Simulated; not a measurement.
# RbCu2Br3: a trial structure relaxed, part 3 of 4

Where does RbCu2Br3 go from the start given, structure listed in a database for this formula (Cmcm, No. 63)?

DFT PBE, scalar-relativistic, plane waves, PAW. Earlier steps stand in the parts before.

**4. Changing settings: basis.precision f64, xc rpbe, eigensolver.kind davidson, ecutwfc left out**

Contents of input.yaml:

```yaml
crystal:
  lattice:
    - [5.164544476, -6.7249073173, 0.0]
    - [5.164544476, 6.7249073173, 0.0]
    - [0.0, 0.0, 5.2443570283]
  atoms:
    - { symbol: Rb, position: [0.2885040807, 0.7114959193, 0.75] }
    - { symbol: Rb, position: [0.7114959193, 0.2885040807, 0.25] }
    - { symbol: Cu, position: [0.1765356663, 0.1765356663, 0.0] }
    - { symbol: Cu, position: [0.1765356663, 0.1765356663, 0.5] }
    - { symbol: Cu, position: [0.8234643337, 0.8234643337, 0.5] }
    - { symbol: Cu, position: [0.8234643337, 0.8234643337, 0.0] }
    - { symbol: Br, position: [0.4143854525, 0.1632877943, 0.75] }
    - { symbol: Br, position: [0.8990502457, 0.1009497543, 0.75] }
    - { symbol: Br, position: [0.5856145475, 0.8367122057, 0.25] }
    - { symbol: Br, position: [0.8367122057, 0.5856145475, 0.75] }
    - { symbol: Br, position: [0.1009497543, 0.8990502457, 0.25] }
    - { symbol: Br, position: [0.1632877943, 0.4143854525, 0.25] }
basis:
  precision: f64
kpoints:
  mp_grid: { grid: [4, 4, 6] }
hamiltonian:
  xc: rpbe
scf:
  occupations: { method: gaussian, width: 0.02 }
  eigensolver: { kind: davidson }
output:
  forces: true
  eigenvalues: true
  stress: true
```

Launch:

```bash
dft run input.yaml --threads 1 --pin off --max-ram 2560MiB --backend cpu --events-out ev --progress --plain --runs-dir out
```

Log, shortened:

```text
Warning: RAYON_NUM_THREADS=1 ignored (pool sized by the plan → 1); use --threads N
[...]
Pseudopotentials: kind: paw
Pseudopotential: Rb, paw, valence charge 9, recommended cutoff 420 eV (normal), Rb.paw
Pseudopotential: Cu, paw, valence charge 19, recommended cutoff 420 eV (normal), Cu.paw
Pseudopotential: Br, paw, valence charge 7, recommended cutoff 420 eV (normal), Br.paw
Functional definition: RPBE
[...]
Crystal: 12 atoms, lattice volume = 364.284 Å³
[...]
  atom   5  Cu    -0.00489123     0.00000000     0.00000000
  atom   6  Cu    -0.00489123    -0.00000000    -0.00000000
  atom   7  Br     0.11480197    -0.10744957     0.00000000
  atom   8  Br     0.00000000     0.13557611     0.00000000
[...]
--- Stress (GPa, compression-positive) ---
        1.664287       0.000000       0.000000
        0.000000       1.711732       0.000000
        0.000000       0.000000       1.887049
  P = ⅓ Tr σ = 1.7544 GPa (17.544 kbar)
--- Band table (eV; the first three rows and the last of 28) ---
[...]
```

It took 1.7 min on 1 thread of Arm Neoverse V1, shared host; peak memory 0.82 GiB.

| run | ending | energy change | pressure (GPa) | gap (eV) | force (eV/Å) | cycles | time |
| --- | --- | --- | --- | --- | --- | --- | --- |
| step 3 | converged | - | 0.0 | 1.65 | 0.00 | - | 8.9 min |
| variant | converged | not comparable | 1.8 | 1.82 | 0.16 | 8 | 1.7 min |

A change of functional puts the total energy on another scale; the pressure goes from 0.0 to 1.8 GPa, the gap on the mesh goes from 1.65 to 1.82 eV and the largest force goes from 0.00 to 0.16 eV/Å. At this fixed cell a higher pressure means that this functional prefers a larger volume than the reference.

**5. Relaxation repeated from the new cell**

Contents of input.yaml:

```yaml
crystal:
  lattice:
    - [5.164544476, -6.7249073173, 0.0]
    - [5.164544476, 6.7249073173, 0.0]
    - [0.0, 0.0, 5.2443570283]
  atoms:
    - { symbol: Rb, position: [0.2885040807, 0.7114959193, 0.75] }
    - { symbol: Rb, position: [0.7114959193, 0.2885040807, 0.25] }
    - { symbol: Cu, position: [0.1765356663, 0.1765356663, 0.0] }
    - { symbol: Cu, position: [0.1765356663, 0.1765356663, 0.5] }
    - { symbol: Cu, position: [0.8234643337, 0.8234643337, 0.5] }
    - { symbol: Cu, position: [0.8234643337, 0.8234643337, 0.0] }
    - { symbol: Br, position: [0.4143854525, 0.1632877943, 0.75] }
    - { symbol: Br, position: [0.8990502457, 0.1009497543, 0.75] }
    - { symbol: Br, position: [0.5856145475, 0.8367122057, 0.25] }
    - { symbol: Br, position: [0.8367122057, 0.5856145475, 0.75] }
    - { symbol: Br, position: [0.1009497543, 0.8990502457, 0.25] }
    - { symbol: Br, position: [0.1632877943, 0.4143854525, 0.25] }
basis:
  ecutwfc: 420
kpoints:
  mp_grid: { grid: [4, 4, 6] }
hamiltonian:
  xc: pbe
scf:
  occupations: { method: gaussian, width: 0.02 }
output:
  forces: true
  stress: true
  eigenvalues: true
relax:
  adjacent_minimum: "off"
  f_tol: 0.01
  max_steps: 80
  cell: { stress_tol: 0.05 }
```

Launch:

```bash
dft run input.yaml --threads 1 --pin off --max-ram 2560MiB --backend cpu --events-out ev --progress --plain --runs-dir out
```

Log:

```text
Warning: RAYON_NUM_THREADS=1 ignored (pool sized by the plan → 1); use --threads N
[... 10 set-up lines as earlier in the session ...]
Crystal: 12 atoms, lattice volume = 364.284 Å³
Basis set: ecut = 420 eV, 7147 PW (Γ), exchange–correlation on 120×120×72 points (8 copies of the dense FFT grid, shifted against one another)
Bands: 82, of which v1, the nominal top of the filled ones, is band 68 counted from 1 (67 counted from 0)
[... 1 set-up line as earlier in the session ...]
Space group: Cmcm (ITA 63), of the structure as read, at distance tolerance 7.1e-5 Å
k-points: 28 of 96
[... 10 set-up lines as earlier in the session ...]
SCF iter   1: F=—  HF=-49743.831999 eV  |F-HF|=—  |Δ(HF+E_count)|=         —  Δρ=9.15e-4  dr2=4.37e-3  ethr=1.77e-3  ⟨swp⟩=7.7  Hψ=10216  notcnv=0  defer=41
preconditioner: auto → Resta (q_TF=auto, 2.315 Å⁻¹)  ε∞=5.1  [insulator: Δε(μ)=1.654 eV  Ē_g=9.626 eV  σ=0.020 eV  W_gap=1.00  n_scr=76 (ndim 8)  ℏωp=19.5 eV  f_vac=0.168  D(μ)=0.00/eV (n_scr^D=0)  ε∞_Penn≈5.1]
SCF iter   2: F=—  HF=-49743.839412 eV  |F-HF|=—  |Δ(HF+E_count)|=   7.41e-3  Δρ=5.17e-4  dr2=6.62e-4  ethr=3.21e-6  ⟨swp⟩=3.3  Hψ=5723  notcnv=0  defer=229
SCF iter   3: F=—  HF=-49743.839852 eV  |F-HF|=—  |Δ(HF+E_count)|=   4.41e-4  Δρ=3.03e-4  dr2=2.65e-4  ethr=4.87e-7  ⟨swp⟩=2.0  Hψ=3124  notcnv=0  defer=229
SCF iter   4: F=—  HF=-49743.840090 eV  |F-HF|=—  |Δ(HF+E_count)|=   2.38e-4  Δρ=3.47e-4  dr2=2.85e-4  ethr=1.95e-7  ⟨swp⟩=2.0  Hψ=3835  notcnv=0  defer=229
SCF iter   5: F=—  HF=-49743.840127 eV  |F-HF|=—  |Δ(HF+E_count)|=   3.69e-5  Δρ=4.89e-5  dr2=1.50e-5  ethr=1.95e-7  ⟨swp⟩=2.0  Hψ=3093  notcnv=0  defer=229
SCF iter   6: F=—  HF=-49743.839994 eV  |F-HF|=—  |Δ(HF+E_count)|=   1.33e-4  Δρ=2.18e-5  dr2=1.79e-6  ethr=1.10e-8  ⟨swp⟩=2.0  Hψ=3454  notcnv=0  defer=229
SCF iter   7: F=-49743.839995 eV  HF=-49743.839995 eV  |F-HF|=5.68e-9  |Δ(HF+E_count)|=   1.30e-6  Δρ=2.92e-6  dr2=5.55e-8  ethr=7.35e-11  ⟨swp⟩=12.6  Hψ=13175  notcnv=0
SCF 1 converged in 7 iterations: F = -49743.839995 eV  dr2 = 5.55e-8
relax step   1: F+E_penalty+E_count = -49743.83999517 eV  Δ(F+E_penalty+E_count) = +0.000e0 eV  max|allowed force component| = 2.690e-3 eV/Å  Δτ_max = 0.0000 Å  P = -0.005 GPa  Ω = 364.284 Å³  (7 SCF iters, dr2 threshold 1.00e-7 eV, accepted)
[... 2 set-up lines as earlier in the session ...]
iter 1 solved again at ethr=9.79e-7 eV; its pass at ethr=3.10e-3 eV (dr2=1.33e-3 eV) is discarded
SCF iter   1: F=—  HF=-49743.840141 eV  |F-HF|=—  |Δ(HF+E_count)|=         —  Δρ=3.53e-6  dr2=7.29e-8  ethr=9.79e-7  ⟨swp⟩=4.6  Hψ=16838  notcnv=0
eigensolver tolerance schedule: the retry pair's looser diagonalisation over-reported the residual by 18266.96 of it (diagonalisation noise at an unbounded share of the residual, at the tolerance the schedule requests for it); recorded, not acted on — ethr = c·dr2/N_el stays at c = 1.0e-1
preconditioner: auto → Resta (q_TF=auto, 2.315 Å⁻¹)  ε∞=5.1  [insulator: Δε(μ)=1.652 eV  Ē_g=9.623 eV  σ=0.020 eV  W_gap=1.00  n_scr=76 (ndim 8)  ℏωp=19.5 eV  f_vac=0.167  D(μ)=0.00/eV (n_scr^D=0)  ε∞_Penn≈5.1]
SCF iter   2: F=—  HF=-49743.839995 eV  |F-HF|=—  |Δ(HF+E_count)|=   1.46e-4  Δρ=5.78e-6  dr2=1.00e-7  ethr=5.36e-11  ⟨swp⟩=4.1  Hψ=6781  notcnv=0
SCF iter   3: F=—  HF=-49743.839995 eV  |F-HF|=—  |Δ(HF+E_count)|=   1.96e-9  Δρ=1.76e-6  dr2=2.12e-8  ethr=5.36e-11  ⟨swp⟩=2.4  Hψ=3580  notcnv=0
SCF iter   4: F=—  HF=-49743.839995 eV  |F-HF|=—  |Δ(HF+E_count)|=   7.58e-9  Δρ=9.98e-7  dr2=8.73e-9  ethr=1.56e-11  ⟨swp⟩=2.0  Hψ=3634  notcnv=0
SCF iter   5: F=—  HF=-49743.839995 eV  |F-HF|=—  |Δ(HF+E_count)|=   3.69e-9  Δρ=7.30e-7  dr2=3.36e-9  ethr=6.42e-12  ⟨swp⟩=2.6  Hψ=3455  notcnv=0
SCF iter   6: F=—  HF=-49743.839995 eV  |F-HF|=—  |Δ(HF+E_count)|=   1.54e-9  Δρ=1.83e-7  dr2=1.38e-10  ethr=2.47e-12  ⟨swp⟩=2.1  Hψ=3485  notcnv=0
SCF iter   7: F=-49743.839995 eV  HF=-49743.839995 eV  |F-HF|=7.28e-12  |Δ(HF+E_count)|=  5.09e-11  Δρ=6.29e-8  dr2=1.35e-11  ethr=1.00e-12  ⟨swp⟩=6.0  Hψ=8336  notcnv=0
SCF 2 converged in 7 iterations: F = -49743.839995 eV  dr2 = 1.35e-11
relax step   2: F+E_penalty+E_count = -49743.83999521 eV  Δ(F+E_penalty+E_count) = -3.814e-8 eV  max|allowed force component| = 2.673e-3 eV/Å  Δτ_max = 0.0000 Å  P = -0.005 GPa  Ω = 364.284 Å³  stress off target by 9.70e-3 GPa  SCF on the basis re-selected at this cell (its energy is not comparable with the rows above)  (7 SCF iters)
basis re-selected at this cell: Δ(F+E_penalty+E_count) = -3.814e-8 eV, ΔP = -0.000 GPa vs the last step (what re-selecting the basis moved, of the pressure what is left beyond the Pulay correction that the steps carried, after the strain that the cell walked since its last selection, with what the two solves' SCF thresholds leave and, on support functions, any second-order correction that the steps lacked; it is no measure of the basis error at this ecutwfc). This SCF's stress stands 9.70e-3 GPa from its target on what of the cell is left free (relax.cell.stress_tol is 5.00e-2 GPa) and its largest allowed force component is 2.67e-3 eV/Å (relax.f_tol is 1.00e-2 eV/Å): within both
SCF converged after 7 iterations
Free energy (F): -49743.839995 eV
Harris-Foulkes:  -49743.839995 eV  (|F-HF|=7.28e-12)
Internal energy: -49743.839995 eV  (E = F + TS)
E sigma→0 (E₀):  -49743.839995 eV
Fermi energy:    5.157931 eV
--- Per-component energies (eV) ---
  E_band       = -2505.901549
  E_kinetic    = 2386.823365
  E_local      = -33584.119390  (includes V_loc(G=0)·N_el)
  E_nonlocal   = 2387.409280
  E_hartree    = 14849.675832
  E_xc         = -2197.565181
  E_vxc        = -1345.806360  (∫ρ·V_xc dr)
  E_paw        = -25420.939299  (= ΣΔE_a)
  E_vpaw       = -2049.561627  (= ΣTr[D̂ρ^β])
  E_aug_tail   = 0.001101  (compensation charges beyond the density's cutoff)
  E_ewald      = -8165.125704
  E_smearing   = -0.000000  (= −TS)
  E_closure    = -0.000000  (closes the sum)
  Σ components = -49743.839995   (vs F -49743.839995, Δ=0.00e0)
--- Forces (eV/Å), atoms counted from 1 ---
  atom   1  Rb     0.00000000    -0.00097843     0.00000000
  atom   2  Rb     0.00000000     0.00097843     0.00000000
  atom   3  Cu    -0.00264180    -0.00000000    -0.00000000
  atom   4  Cu    -0.00264180     0.00000000     0.00000000
  atom   5  Cu     0.00264180     0.00000000     0.00000000
  atom   6  Cu     0.00264180     0.00000000     0.00000000
  atom   7  Br    -0.00075130    -0.00120602     0.00000000
  atom   8  Br     0.00000000     0.00267310     0.00000000
  atom   9  Br     0.00075130     0.00120602     0.00000000
  atom  10  Br     0.00075130    -0.00120602     0.00000000
  atom  11  Br     0.00000000    -0.00267310     0.00000000
  atom  12  Br    -0.00075130     0.00120602     0.00000000
  max |Σ_I F_I| component: 1.30e-18 eV/Å
--- Stress (GPa, compression-positive) ---
       -0.009699       0.000000       0.000000
        0.000000      -0.000800       0.000000
        0.000000       0.000000      -0.003535
  P = ⅓ Tr σ = -0.0047 GPa (-0.047 kbar)
--- Band table (eV; the first three rows and the last of 28) ---
  k-point 0: bands = ["-106.4375", "-106.4375", "-106.4342", "-106.4342", "-63.9452", "-63.9452", "-63.9020", "-63.9020", "-63.8402", "-63.8402", "-63.8360", "-63.8360", "-63.8032", "-63.8029", "-63.7994", "-63.7991", "-22.2841", "-22.2835", "-10.9575", "-10.6082", "-10.4937", "-10.4732", "-10.4281", "-10.3772", "-6.3872", "-6.3788", "-6.3714", "-6.3670", "-6.3636", "-6.3399", "-1.0060", "-0.8250", "-0.0293", "0.3205", "0.4212", "0.6465", "0.6634", "0.6840", "0.8414", "1.0182", "1.1330", "1.1464", "1.1750", "1.1828", "1.3344", "1.4935", "1.7940", "1.8436", "2.3534", "2.5248", "3.0140", "3.3851", "3.4428", "3.4564", "3.5200", "3.5560", "3.5709", "3.6240", "3.6563", "3.7383", "3.7406", "3.7946", "3.9135", "3.9143", "4.1506", "4.1525", "4.2479", "4.3319", "5.9840", "7.5353", "7.9538", "8.4991", "8.5951", "8.9620", "9.0179", "9.0600", "9.5355", "9.5965", "10.0220", "10.2235", "10.8784", "10.9168"]
  k-point 1: bands = ["-106.4373", "-106.4373", "-106.4344", "-106.4344", "-63.9423", "-63.9423", "-63.9049", "-63.9049", "-63.8399", "-63.8399", "-63.8363", "-63.8363", "-63.8029", "-63.8027", "-63.7996", "-63.7994", "-22.2838", "-22.2833", "-10.9297", "-10.6189", "-10.4851", "-10.4706", "-10.4281", "-10.3964", "-6.3907", "-6.3820", "-6.3744", "-6.3695", "-6.3661", "-6.3467", "-0.9605", "-0.7626", "-0.2180", "0.1332", "0.5735", "0.6481", "0.6507", "0.6557", "0.9322", "0.9802", "0.9823", "1.1248", "1.1986", "1.2714", "1.3857", "1.5274", "1.7479", "1.7555", "2.4436", "2.5957", "3.0430", "3.3489", "3.3703", "3.4439", "3.4761", "3.4775", "3.5869", "3.5878", "3.5894", "3.6708", "3.8016", "3.8428", "3.9812", "4.0271", "4.1271", "4.1692", "4.1803", "4.2538", "6.3594", "7.6391", "7.8408", "8.4579", "8.7291", "8.7706", "9.1557", "9.2143", "9.5722", "9.7362", "10.1111", "10.3283", "10.7761", "11.0797"]
  k-point 2: bands = ["-106.4367", "-106.4367", "-106.4350", "-106.4350", "-63.9344", "-63.9344", "-63.9128", "-63.9128", "-63.8392", "-63.8392", "-63.8371", "-63.8371", "-63.8022", "-63.8020", "-63.8003", "-63.8001", "-22.2831", "-22.2829", "-10.8539", "-10.6643", "-10.4645", "-10.4641", "-10.4321", "-10.4315", "-6.3984", "-6.3923", "-6.3772", "-6.3737", "-6.3699", "-6.3614", "-0.8160", "-0.6289", "-0.4228", "-0.2234", "0.6207", "0.6472", "0.6505", "0.6599", "0.8021", "0.8389", "1.0948", "1.1260", "1.1323", "1.3630", "1.5495", "1.5856", "1.6081", "1.6622", "2.6819", "2.7834", "3.1095", "3.2523", "3.2782", "3.3013", "3.3408", "3.3488", "3.5103", "3.5392", "3.5802", "3.5917", "3.9200", "3.9539", "4.0515", "4.0532", "4.1255", "4.1402", "4.1651", "4.2142", "7.0832", "7.5854", "7.6568", "7.9326", "8.7111", "9.1072", "9.5766", "9.7579", "10.2179", "10.2469", "10.3318", "10.6815", "10.7858", "10.8795"]
  k-point 27: bands = ["-106.4359", "-106.4359", "-106.4359", "-106.4359", "-63.9236", "-63.9236", "-63.9236", "-63.9236", "-63.8381", "-63.8381", "-63.8381", "-63.8381", "-63.8013", "-63.8013", "-63.8010", "-63.8010", "-22.2827", "-22.2827", "-10.7354", "-10.7354", "-10.4742", "-10.4742", "-10.4449", "-10.4449", "-6.3969", "-6.3969", "-6.3730", "-6.3730", "-6.3703", "-6.3703", "-0.4147", "-0.4147", "-0.3687", "-0.3687", "0.3202", "0.3202", "0.4216", "0.4216", "0.8926", "0.8926", "1.1185", "1.1185", "1.1463", "1.1463", "1.6029", "1.6029", "1.6871", "1.6871", "3.0190", "3.0190", "3.0643", "3.0643", "3.2138", "3.2138", "3.2208", "3.2208", "3.5764", "3.5764", "3.5844", "3.5844", "3.8504", "3.8504", "3.9780", "3.9780", "4.1261", "4.1261", "4.2501", "4.2501", "7.8702", "7.8702", "8.4005", "8.4005", "9.2603", "9.2603", "9.9847", "9.9847", "10.2204", "10.2204", "10.3159", "10.3159", "10.6893", "10.6893"]
--- Relaxed structure (1 steps of the walk, 1 accepted, 1 SCFs on fresh bases) ---
  F+E_penalty+E_count = -49743.83999521 eV   max|allowed force component| = 2.673e-3 eV/Å   (the final SCF, on the basis selected at the relaxed cell)
  cell:  # Å, volume = 364.2844 Å³
    - [5.164544476, -6.7249073173, 0.0]
    - [5.164544476, 6.7249073173, 0.0]
    - [0.0, 0.0, 5.2443570283]
  atoms:
    - { symbol: Rb, position: [0.28850408069999994, 0.7114959192999999, 0.7499999999999999] }
    - { symbol: Rb, position: [0.7114959192999999, 0.28850408069999994, 0.24999999999999997] }
    - { symbol: Cu, position: [0.1765356663, 0.1765356663, 0.0] }
    - { symbol: Cu, position: [0.1765356663, 0.1765356663, 0.49999999999999994] }
    - { symbol: Cu, position: [0.8234643336999999, 0.8234643336999999, 0.49999999999999994] }
    - { symbol: Cu, position: [0.8234643336999999, 0.8234643336999999, 0.0] }
    - { symbol: Br, position: [0.4143854524999999, 0.16328779429999998, 0.7499999999999999] }
    - { symbol: Br, position: [0.8990502457, 0.10094975430000003, 0.7499999999999999] }
    - { symbol: Br, position: [0.5856145475, 0.8367122056999999, 0.24999999999999997] }
    - { symbol: Br, position: [0.8367122056999999, 0.5856145475, 0.7499999999999999] }
    - { symbol: Br, position: [0.10094975430000003, 0.8990502457, 0.24999999999999997] }
    - { symbol: Br, position: [0.16328779429999998, 0.4143854524999999, 0.24999999999999997] }
```

It took 2.4 min on 1 thread of Arm Neoverse V1, shared host; peak memory 0.92 GiB.

The steps of the relaxation:

| step | E - E(step 1) (eV/cell) | largest force component (eV/Å) | pressure (GPa) | volume (Å³) |
| --- | --- | --- | --- | --- |
| 1 | 0.0000 | 0.0027 | 0.00 | 364.28 |
| 2 | 0.0000 | 0.0027 | 0.00 | 364.28 |

Step 1 is the start. Step 2 repeats the geometry before it on a plane-wave basis chosen anew for that cell, so its energy need not be comparable with the rows above.

Lengths and angles in the start's conventional setting:

|  | before | after | change |
| --- | --- | --- | --- |
| a (Å) | 10.329 | 10.329 | 0.0 % |
| b (Å) | 13.450 | 13.450 | 0.0 % |
| c (Å) | 5.244 | 5.244 | 0.0 % |
| volume (Å³/atom) | 30.36 | 30.36 | 0.0 % |
| shortest distance (Å) | 2.432 | 2.432 | 0.0 % |
| space group (0.01 Å) | Cmcm | Cmcm | same |

Forces and stress were held to the start's 8 operations: a distortion of lower symmetry was not tested.

[end of part 3 of 4]
